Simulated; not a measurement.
**YAl2Ge2(001) (P-3m1 bulk, slab 7 Å thick): relaxation and tunnelling images**

Aim: relax YAl2Ge2(001) (P-3m1 bulk, slab 7 Å thick), then simulate its STM images at several biases.

Program: an electronic-structure code. Level of theory: DFT PBE, scalar-relativistic, plane waves, PAW. These are calculated values, not measurements.

## (1) The starting structure

It takes space group P-3m1 (No. 164, trigonal). The conventional cell has a = 4.205 Å, b = 4.205 Å, c = 24.699 Å, α = 90.00°, β = 90.00°, γ = 120.00°. Y (site symmetry 3m) has 3 Ge at 2.98 Å and 3 Al at 3.41 Å as nearest neighbours. Ge (site symmetry 3m) has 4 Al at 2.52 to 2.58 Å as nearest neighbours. Around Al (site symmetry 3m) lie 4 Ge at 2.52 to 2.58 Å.

Coordinates:

```xyz
6
Lattice="4.2050 0.0000 0.0000 -2.1025 3.6416 0.0000 0.0000 0.0000 24.6990" Properties=species:S:1:pos:R:3 pbc="T T T"
Y     0.0000    0.0000    9.0000
Ge    0.0000    2.4278   10.7237
Al    2.1025    1.2139   11.3982
Al    0.0000    2.4278   13.3008
Ge    2.1025    1.2139   13.9753
Y     0.0000    0.0000   15.6990
```

Slab cut from the bulk at the bulk's listed lattice constants, lower half held.

## (2) Relaxing the atoms

Input file input.yaml:

```yaml
crystal:
  lattice:
    - [4.20500138, 0.0, 0.0]
    - [-2.10250069, 3.64163801, 0.0]
    - [0.0, 0.0, 24.6990001064]
  atoms:
    - { symbol: "Y", position: [0.0, 0.0, 0.3643872206] }
    - { symbol: Ge, position: [0.33333333, 0.66666667, 0.4341735603] }
    - { symbol: Al, position: [0.66666667, 0.33333333, 0.4614859702] }
    - { symbol: Al, position: [0.33333333, 0.66666667, 0.5385140298] }
    - { symbol: Ge, position: [0.66666667, 0.33333333, 0.5658264397] }
    - { symbol: "Y", position: [0.0, 0.0, 0.6356127794] }
basis:
  ecutwfc: 420.0
  fft_grid_basis: typed
kpoints:
  mp_grid: { grid: [9, 9, 1] }
hamiltonian:
  xc: pbe
  pseudopotentials: { kind: paw }
scf:
  occupations: { method: gaussian, width: 0.1 }
output:
  forces: true
  eigenvalues: true
efield:
  axis: 3
  dipole_correction: true
  ramp_width: 0.04
relax:
  adjacent_minimum: "off"
  f_tol: 0.04
  max_steps: 40
  constraints: [{ sites: [0, 1, 2] }]
```

Command:

```console
$ dft run input.yaml --threads 1 --pin off --max-ram 2211MiB --backend cpu --events-out ev --progress --plain --runs-dir out
```

The log of the run:

```text
Warning: RAYON_NUM_THREADS=1 ignored (pool sized by the plan → 1); use --threads N
Engine: dft, aarch64-unknown-linux-gnu
Pseudopotentials: kind: paw
Pseudopotential: Y, paw, valence charge 11, recommended cutoff 420 eV (normal), Y.paw
Pseudopotential: Ge, paw, valence charge 14, recommended cutoff 420 eV (normal), Ge.paw
Pseudopotential: Al, paw, valence charge 3, recommended cutoff 420 eV (normal), Al.paw
Functional definition: PBE
  parameter kappa = 0.804
  parameter beta = 0.06672455060314922
  exchange = pbe_x(kappa = kappa, mu = beta*pi^2/3)
  correlation = pbe_c(beta = beta)
Crystal: 6 atoms, lattice volume = 378.218 Å³
Basis set: ecut = 420 eV, 7301 PW (Γ), exchange–correlation on 60×60×360 points (8 copies of the dense FFT grid, shifted against one another)
Bands: 34, of which v1, the nominal top of the filled ones, is band 28 counted from 1 (27 counted from 0)
Symmetry: 6 space group operations
k-points: 12 of 81 (time reversal used)
Non-local potential: Y, projectors of the file, l = 0: 3, l = 1: 2, l = 2: 2, l = 3: 1
Non-local potential: Ge, projectors of the file, l = 0: 2, l = 1: 2, l = 2: 3, l = 3: 1
Non-local potential: Al, projectors of the file, l = 0: 2, l = 1: 2, l = 2: 1
PAW form: soft (Blöchl's): semilocal exchange-correlation on the pseudo side does not see the compensation charge
PAW one-centre angular grid: Y, 590 points (default); XC on 64 Gauss nodes
PAW one-centre angular grid: Ge, 590 points (default); XC on 64 Gauss nodes
PAW one-centre angular grid: Al, 110 points (default); XC on 64 Gauss nodes
Initial density: superposition of atomic densities (neutral atoms: chi_scale 0, normalization atom), corrected by the library's trained network
Initial wavefunctions: pseudopotential atomic-orbital guess
Functional: x = pbe(κ = 0.804, μ = 0.2195149727645171), c = pbe(β = 0.06672455060314922)
SCF iter   1: F=—  HF=-17362.190560 eV  |F-HF|=—  |Δ(HF+E_count)|=         —  Δρ=1.29e-3  dr2=1.64e-2  ethr=1.77e-3  p=0.000 e·Å  D=3.45e-14 V/Å  ΔV_dip=-0.00 eV  dr2_dipole=5.28e-6  V_vac-E_F(+/−)=3.38/3.38 eV  ⟨swp⟩=7.8  Hψ=1737  notcnv=0
efield: sawtooth ramp at fractional position 0.9800 (placed from the atoms, in the widest stretch of the axis that holds none; the zero of the levels goes with the place), width 0.0400; the density the first Hamiltonian is built on has a dipole p = 0.000 e·Å; the dipole correction subtracts the counter field D = 3.45e-14 V/Å, which shifts the + side's vacuum level by -0.00 eV against the − side's; the planar-averaged density in the ramp window peaks in size at 1.6e-5 e/Å³
preconditioner: auto → LDOS  [insulator: Δε(μ)=0.106 eV  Ē_g=5.310 eV  σ=0.100 eV  W_gap=0.53  n_scr=56 (ndim 8)  ℏωp=8.5 eV  f_vac=0.538  D(μ)=6.10/eV (n_scr^D=12)  ε∞_Penn≈3.6  β→1.0]
SCF iter   2: F=—  HF=-17362.188528 eV  |F-HF|=—  |Δ(HF+E_count)|=   2.03e-3  Δρ=7.19e-4  dr2=4.03e-3  ethr=2.92e-5  p=-0.000 e·Å  D=-4.25e-6 V/Å  ΔV_dip=0.00 eV  dr2_dipole=5.50e-6  V_vac-E_F(+/−)=3.52/3.52 eV  ⟨swp⟩=3.1  Hψ=1063  notcnv=0
SCF iter   3: F=—  HF=-17362.188104 eV  |F-HF|=—  |Δ(HF+E_count)|=   4.25e-4  Δρ=2.54e-4  dr2=4.43e-4  ethr=7.19e-6  p=-0.000 e·Å  D=-2.64e-6 V/Å  ΔV_dip=0.00 eV  dr2_dipole=3.29e-7  V_vac-E_F(+/−)=3.52/3.52 eV  ⟨swp⟩=2.0  Hψ=601  notcnv=0  defer=1
SCF iter   4: F=—  HF=-17362.188165 eV  |F-HF|=—  |Δ(HF+E_count)|=   6.13e-5  Δρ=1.05e-4  dr2=9.12e-5  ethr=7.91e-7  p=-0.000 e·Å  D=-2.77e-6 V/Å  ΔV_dip=0.00 eV  dr2_dipole=3.11e-8  V_vac-E_F(+/−)=3.54/3.54 eV  ⟨swp⟩=2.0  Hψ=719  notcnv=0  defer=1
iter 5 did not close the SCF: its close was put off for the readings that it lacked (scf_convergence_deferred on its scf_iter line)
SCF iter   5: F=-17362.188162 eV  HF=-17362.188163 eV  |F-HF|=8.70e-7  |Δ(HF+E_count)|=   2.34e-6  Δρ=3.96e-5  dr2=5.62e-6  ethr=1.63e-7  p=-0.000 e·Å  D=-2.17e-6 V/Å  ΔV_dip=0.00 eV  dr2_dipole=1.11e-8  V_vac-E_F(+/−)=3.55/3.55 eV  ⟨swp⟩=2.0  Hψ=719  notcnv=0  defer=1
SCF iter   6: F=-17362.188165 eV  HF=-17362.188165 eV  |F-HF|=1.71e-7  |Δ(HF+E_count)|=   1.93e-6  Δρ=1.40e-5  dr2=9.95e-7  ethr=1.00e-8  p=-0.000 e·Å  D=-1.22e-6 V/Å  ΔV_dip=0.00 eV  dr2_dipole=6.35e-11  V_vac-E_F(+/−)=3.55/3.55 eV  ⟨swp⟩=7.3  Hψ=1721  notcnv=0
SCF 1 converged in 6 iterations: F = -17362.188165 eV  dr2 = 9.95e-7
relax step   1: F+E_penalty+E_count = -17362.18816468 eV  Δ(F+E_penalty+E_count) = +0.000e0 eV  max|allowed force component| = 3.218e-1 eV/Å  Δτ_max = 0.0000 Å  (6 SCF iters, dr2 threshold 4.00e-5 eV, accepted)
Initial density: handed on by an earlier stage of this run
Initial wavefunctions: those handed on with the density
iter 1 solved again at ethr=2.72e-4 eV; its pass at ethr=3.10e-3 eV (dr2=1.52e-1 eV) is discarded
SCF iter   1: F=—  HF=-17362.210005 eV  |F-HF|=—  |Δ(HF+E_count)|=         —  Δρ=1.64e-3  dr2=1.70e-1  ethr=2.72e-4  p=0.000 e·Å  D=6.24e-7 V/Å  ΔV_dip=-0.00 eV  dr2_dipole=6.13e-2  V_vac-E_F(+/−)=3.56/3.56 eV  ⟨swp⟩=1.0  Hψ=1171  notcnv=0  defer=3
efield: sawtooth ramp at fractional position 0.9800 (handed on by an earlier solve), width 0.0400; the density the first Hamiltonian is built on has a dipole p = 0.000 e·Å; the dipole correction subtracts the counter field D = 6.24e-7 V/Å, which shifts the + side's vacuum level by -0.00 eV against the − side's; the planar-averaged density in the ramp window peaks in size at 1.2e-5 e/Å³
preconditioner: auto → LDOS  [metal: Δε(μ)=0.084 eV  Ē_g=5.299 eV  σ=0.100 eV  W_gap=0.45  n_scr=56 (ndim 8)  ℏωp=8.5 eV  f_vac=0.538  D(μ)=6.21/eV (n_scr^D=12)  β→1.0]
SCF iter   2: F=—  HF=-17362.204767 eV  |F-HF|=—  |Δ(HF+E_count)|=   5.24e-3  Δρ=8.67e-4  dr2=2.07e-2  ethr=2.72e-4  p=-0.001 e·Å  D=-3.03e-4 V/Å  ΔV_dip=0.01 eV  dr2_dipole=4.84e-3  V_vac-E_F(+/−)=3.55/3.54 eV  ⟨swp⟩=2.0  Hψ=461  notcnv=0  defer=3
SCF iter   3: F=—  HF=-17362.203677 eV  |F-HF|=—  |Δ(HF+E_count)|=   1.09e-3  Δρ=1.80e-4  dr2=5.09e-4  ethr=3.69e-5  p=-0.001 e·Å  D=-5.77e-4 V/Å  ΔV_dip=0.01 eV  dr2_dipole=3.78e-6  V_vac-E_F(+/−)=3.56/3.54 eV  ⟨swp⟩=2.0  Hψ=493  notcnv=0  defer=3
SCF iter   4: F=—  HF=-17362.203449 eV  |F-HF|=—  |Δ(HF+E_count)|=   2.28e-4  Δρ=5.43e-5  dr2=2.24e-5  ethr=9.08e-7  p=-0.001 e·Å  D=-6.13e-4 V/Å  ΔV_dip=0.02 eV  dr2_dipole=1.53e-6  V_vac-E_F(+/−)=3.56/3.54 eV  ⟨swp⟩=2.7  Hψ=550  notcnv=0  defer=3
SCF iter   5: F=—  HF=-17362.203466 eV  |F-HF|=—  |Δ(HF+E_count)|=   1.71e-5  Δρ=2.04e-5  dr2=1.27e-5  ethr=1.16e-8  p=-0.001 e·Å  D=-6.92e-4 V/Å  ΔV_dip=0.02 eV  dr2_dipole=3.05e-6  V_vac-E_F(+/−)=3.56/3.54 eV  ⟨swp⟩=12.1  Hψ=2097  notcnv=0
SCF iter   6: F=-17362.203468 eV  HF=-17362.203468 eV  |F-HF|=4.94e-7  |Δ(HF+E_count)|=   2.00e-6  Δρ=6.96e-6  dr2=6.93e-7  ethr=1.16e-8  p=-0.002 e·Å  D=-7.57e-4 V/Å  ΔV_dip=0.02 eV  dr2_dipole=1.33e-7  V_vac-E_F(+/−)=3.56/3.54 eV  ⟨swp⟩=3.2  Hψ=1401  notcnv=0
SCF 2 converged in 6 iterations: F = -17362.203468 eV  dr2 = 6.93e-7
relax step   2: F+E_penalty+E_count = -17362.20346755 eV  Δ(F+E_penalty+E_count) = -1.530e-2 eV  max|allowed force component| = 6.177e-2 eV/Å  Δτ_max = 0.0380 Å  (6 SCF iters, dr2 threshold 6.47e-6 eV, accepted)
SCF iter   1: F=—  HF=-17362.204533 eV  |F-HF|=—  |Δ(HF+E_count)|=         —  Δρ=4.26e-4  dr2=1.04e-2  ethr=2.35e-4  p=-0.002 e·Å  D=-7.56e-4 V/Å  ΔV_dip=0.02 eV  dr2_dipole=3.55e-3  V_vac-E_F(+/−)=3.56/3.55 eV  ⟨swp⟩=2.0  Hψ=669  notcnv=0  defer=2
efield: sawtooth ramp at fractional position 0.9800 (handed on by an earlier solve), width 0.0400; the density the first Hamiltonian is built on has a dipole p = -0.002 e·Å; the dipole correction subtracts the counter field D = -7.56e-4 V/Å, which shifts the + side's vacuum level by +0.02 eV against the − side's; the planar-averaged density in the ramp window peaks in size at 1.2e-5 e/Å³
preconditioner: auto → LDOS  [metal: Δε(μ)=0.085 eV  Ē_g=5.307 eV  σ=0.100 eV  W_gap=0.45  n_scr=56 (ndim 8)  ℏωp=8.5 eV  f_vac=0.538  D(μ)=6.12/eV (n_scr^D=12)  β→1.0]
SCF iter   2: F=—  HF=-17362.204208 eV  |F-HF|=—  |Δ(HF+E_count)|=   3.24e-4  Δρ=1.95e-4  dr2=6.29e-4  ethr=1.86e-5  p=-0.002 e·Å  D=-9.72e-4 V/Å  ΔV_dip=0.02 eV  dr2_dipole=9.63e-5  V_vac-E_F(+/−)=3.57/3.54 eV  ⟨swp⟩=1.1  Hψ=505  notcnv=0  defer=2
SCF iter   3: F=—  HF=-17362.204173 eV  |F-HF|=—  |Δ(HF+E_count)|=   3.51e-5  Δρ=5.90e-5  dr2=7.08e-5  ethr=1.12e-6  p=-0.002 e·Å  D=-9.46e-4 V/Å  ΔV_dip=0.02 eV  dr2_dipole=1.86e-6  V_vac-E_F(+/−)=3.57/3.54 eV  ⟨swp⟩=2.1  Hψ=524  notcnv=0  defer=2
SCF iter   4: F=—  HF=-17362.203974 eV  |F-HF|=—  |Δ(HF+E_count)|=   1.99e-4  Δρ=1.26e-5  dr2=1.24e-6  ethr=1.26e-7  p=-0.002 e·Å  D=-9.29e-4 V/Å  ΔV_dip=0.02 eV  dr2_dipole=2.83e-8  V_vac-E_F(+/−)=3.57/3.54 eV  ⟨swp⟩=2.0  Hψ=500  notcnv=0  defer=2
SCF iter   5: F=—  HF=-17362.203975 eV  |F-HF|=—  |Δ(HF+E_count)|=   5.87e-7  Δρ=5.47e-6  dr2=6.99e-7  ethr=1.79e-10  p=-0.002 e·Å  D=-9.14e-4 V/Å  ΔV_dip=0.02 eV  dr2_dipole=3.59e-8  V_vac-E_F(+/−)=3.57/3.54 eV  ⟨swp⟩=9.5  Hψ=2044  notcnv=0
SCF iter   6: F=-17362.203975 eV  HF=-17362.203975 eV  |F-HF|=4.94e-8  |Δ(HF+E_count)|=   2.15e-9  Δρ=1.76e-6  dr2=7.39e-8  ethr=1.79e-10  p=-0.002 e·Å  D=-9.06e-4 V/Å  ΔV_dip=0.02 eV  dr2_dipole=1.35e-9  V_vac-E_F(+/−)=3.57/3.54 eV  ⟨swp⟩=3.5  Hψ=1563  notcnv=0
SCF 3 converged in 6 iterations: F = -17362.203975 eV  dr2 = 7.39e-8
relax step   3: F+E_penalty+E_count = -17362.20397474 eV  Δ(F+E_penalty+E_count) = -5.072e-4 eV  max|allowed force component| = 6.596e-3 eV/Å  Δτ_max = 0.0131 Å  (6 SCF iters, accepted)
SCF converged after 6 iterations
Free energy (F): -17362.203975 eV
Harris-Foulkes:  -17362.203975 eV  (|F-HF|=4.94e-8)
Internal energy: -17362.173690 eV  (E = F + TS)
E sigma→0 (E₀):  -17362.188833 eV
Entropy (-TS):   -0.030284 eV (-5.047 meV/atom)
Fermi energy:    1.366614 eV
Dipole field:    D = -0.000942 V/Å  (p = -0.001969 e·Å, saw-weighted, corrected)
Work function:   Φ+ = 3.5659 eV   Φ− = 3.5426 eV
Levels:          The Fermi level and band energies are counted from a zero that moves with the ramp; work functions are not
--- Per-component energies (eV) ---
  E_band       = -955.427379
  E_kinetic    = 874.860471
  E_local      = -39298.381692  (includes V_loc(G=0)·N_el)
  E_nonlocal   = 957.343744
  E_hartree    = 18916.548512
  E_xc         = -575.014719
  E_vxc        = -582.382837  (∫ρ·V_xc dr)
  E_paw        = -10625.091522  (= ΣΔE_a)
  E_vpaw       = -739.969054  (= ΣTr[D̂ρ^β])
  E_aug_tail   = 0.000634  (compensation charges beyond the density's cutoff)
  E_efield     = 0.000001  (sawtooth field / dipole correction)
  E_vefield    = 0.000496  (∫n·V_field dr)
  E_ewald      = 12387.560880
  E_smearing   = -0.030284  (= −TS)
  E_closure    = 0.000000  (closes the sum)
  Σ components = -17362.203975   (vs F -17362.203975, Δ=0.00e0)
--- Forces (eV/Å), atoms counted from 1 ---
  atom   1  Y      0.00000000    -0.00000000     0.22874772
  atom   2  Ge    -0.00000000    -0.00000000    -0.15460276
  atom   3  Al     0.00000000     0.00000000    -0.07179101
  atom   4  Al     0.00000000    -0.00000000    -0.00659609
  atom   5  Ge    -0.00000000     0.00000000     0.00620853
  atom   6  Y      0.00000000    -0.00000000    -0.00186986
  max |Σ_I F_I| component: 9.65e-5 eV/Å
--- Band table (eV; the first three rows and the last of 12) ---
  k-point 0: bands = ["-42.3864", "-42.2829", "-23.1064", "-23.1064", "-23.0834", "-23.0834", "-23.0794", "-23.0597", "-23.0597", "-23.0586", "-23.0409", "-23.0409", "-22.4523", "-22.3603", "-22.2485", "-22.2485", "-22.1569", "-22.1569", "-9.9667", "-8.5422", "-3.8979", "-1.5459", "-0.6756", "-0.6756", "0.0357", "0.0357", "0.6173", "1.0142", "1.4161", "1.9209", "2.2122", "2.2122", "2.4811", "2.4811"]
  k-point 1: bands = ["-42.3859", "-42.2823", "-23.1068", "-23.1058", "-23.0842", "-23.0829", "-23.0783", "-23.0600", "-23.0597", "-23.0577", "-23.0412", "-23.0409", "-22.4492", "-22.3573", "-22.2602", "-22.2510", "-22.1694", "-22.1596", "-9.8546", "-8.4469", "-3.7795", "-1.8214", "-1.2606", "-0.8697", "-0.7542", "-0.0540", "0.7534", "1.2451", "1.5809", "1.8764", "2.2176", "2.3240", "2.4495", "2.5285"]
  k-point 2: bands = ["-42.3844", "-42.2808", "-23.1075", "-23.1045", "-23.0857", "-23.0816", "-23.0762", "-23.0608", "-23.0597", "-23.0559", "-23.0419", "-23.0410", "-22.4410", "-22.3492", "-22.2899", "-22.2574", "-22.2010", "-22.1664", "-9.5293", "-8.1874", "-3.5060", "-3.1748", "-1.9359", "-1.2583", "-0.9503", "-0.2932", "0.7203", "0.9943", "1.3136", "1.6873", "2.4693", "2.5624", "2.6986", "2.7823"]
  k-point 11: bands = ["-42.3809", "-42.2771", "-23.1051", "-23.1037", "-23.0848", "-23.0815", "-23.0724", "-23.0632", "-23.0590", "-23.0532", "-23.0447", "-23.0403", "-22.4177", "-22.3310", "-22.3248", "-22.3063", "-22.2468", "-22.2176", "-7.9126", "-7.8788", "-4.6085", "-4.5819", "-3.4349", "-2.0480", "-1.3237", "-1.3236", "1.4995", "1.5013", "1.7631", "1.7663", "2.8875", "3.1179", "3.1567", "3.1967"]
--- Relaxed structure (3 steps of the walk, 3 accepted, 0 SCFs on fresh bases) ---
  F+E_penalty+E_count = -17362.20397474 eV   max|allowed force component| = 6.596e-3 eV/Å
  atoms:
    - { symbol: Y, position: [0.0, 0.0, 0.36438722059999995] }
    - { symbol: Ge, position: [0.3333333333333333, 0.6666666666666666, 0.4341735603] }
    - { symbol: Al, position: [0.6666666666666666, 0.3333333333333333, 0.4614859702] }
    - { symbol: Al, position: [0.3333333333333333, 0.6666666666666666, 0.5402524132096441] }
    - { symbol: Ge, position: [0.6666666666666666, 0.3333333333333333, 0.567893830873618] }
    - { symbol: Y, position: [-1.7945210589513205e-35, -9.695833443966396e-35, 0.634440286292429] }
```

Run time: 57 s. Hardware: 1 thread of Arm Neoverse V1, shared host; peak memory 0.55 GiB.

Step by step:

```csv
step,E - E(step 1) (eV/cell),largest force component (eV/Å)
1,0.0000,0.3218
2,-0.0153,0.0618
3,-0.0158,0.0066
```

Step 1 is the start.

A dipole layer in the vacuum cancels the field that periodic copies would set up if the slab's two faces differ.

Atoms 1, 2, 3, counted from 1, stay fixed.

Read from this run: work function 3.57 eV (top face), 3.54 eV (bottom face).

(Part 1 of 2 ends here.)
